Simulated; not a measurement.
**Se³⁺ in [Ar] 3d10 4s2 4p1: an all-electron calculation**

Aim: the levels, the sizes of the orbitals and the parts of the energy of the selenium ion Se3+.

Program: a radial shooting solver on a logarithmic mesh, Libxc functionals. Level of theory: Dirac Kohn-Sham, exchange-only B88, spin-unpolarised, spherical densities, finite nucleus; open shells fill j = l - 1/2 first. These are calculated values, not measurements, unless marked.

### Step 1. Starting point

- element: selenium (Z = 34)
- charge: +3
- electrons: 31
- configuration: [Ar] 3d10 4s2 4p1
- nuclear rms radius: 4.14 fm

### Step 2. Self-consistent calculation

Input:

```text
Z 34
configuration [Ar] 3d10 4s2 4p1
relativity Dirac
functional b88,
spin unpolarised
j_filling energy
nucleus finite rms 4.14 fm
c 137.035999084
```

Started as:

```console
$ python run_ks.py task.json out
```

This one command runs every case of the session in turn.

What does the calculation give?

As calculated:

| quantity | value |
| --- | --- |
| total energy | -2426.71628 hartree |
| exchange-correlation share of it | 3.53 % |
| −T/E | 1.0246 |
| highest occupied level | 4p1/2, -35.853 eV |
| most extended occupied level | 4p1/2, <r> = 1.87 bohr |
| radius at density 0.001 e/bohr³ | 3.28 bohr |
| maxima of the radial density | 3 |
| ionisation energy, NIST | 42.947 (exp.) eV |

**Reading.** The radial density shows 3 maxima for 4 occupied principal shells; where shells overlap, one shows as a shoulder or not at all. Relativity lifts −T/E to 1.025. The top level binds by 35.853 eV, 83 % of the NIST ionisation energy of 42.947 eV; the potential of a semilocal functional falls off too fast, so its top eigenvalue is too shallow. Spin polarisation and multiplet splitting are left out.

**Sources of the measured values.**

From NIST: ionisation energy of Se³⁺ 42.947 eV.

Run time: the run behind this took 0.15 s on one thread of Arm Neoverse N1. The host was shared, so the time is rough.
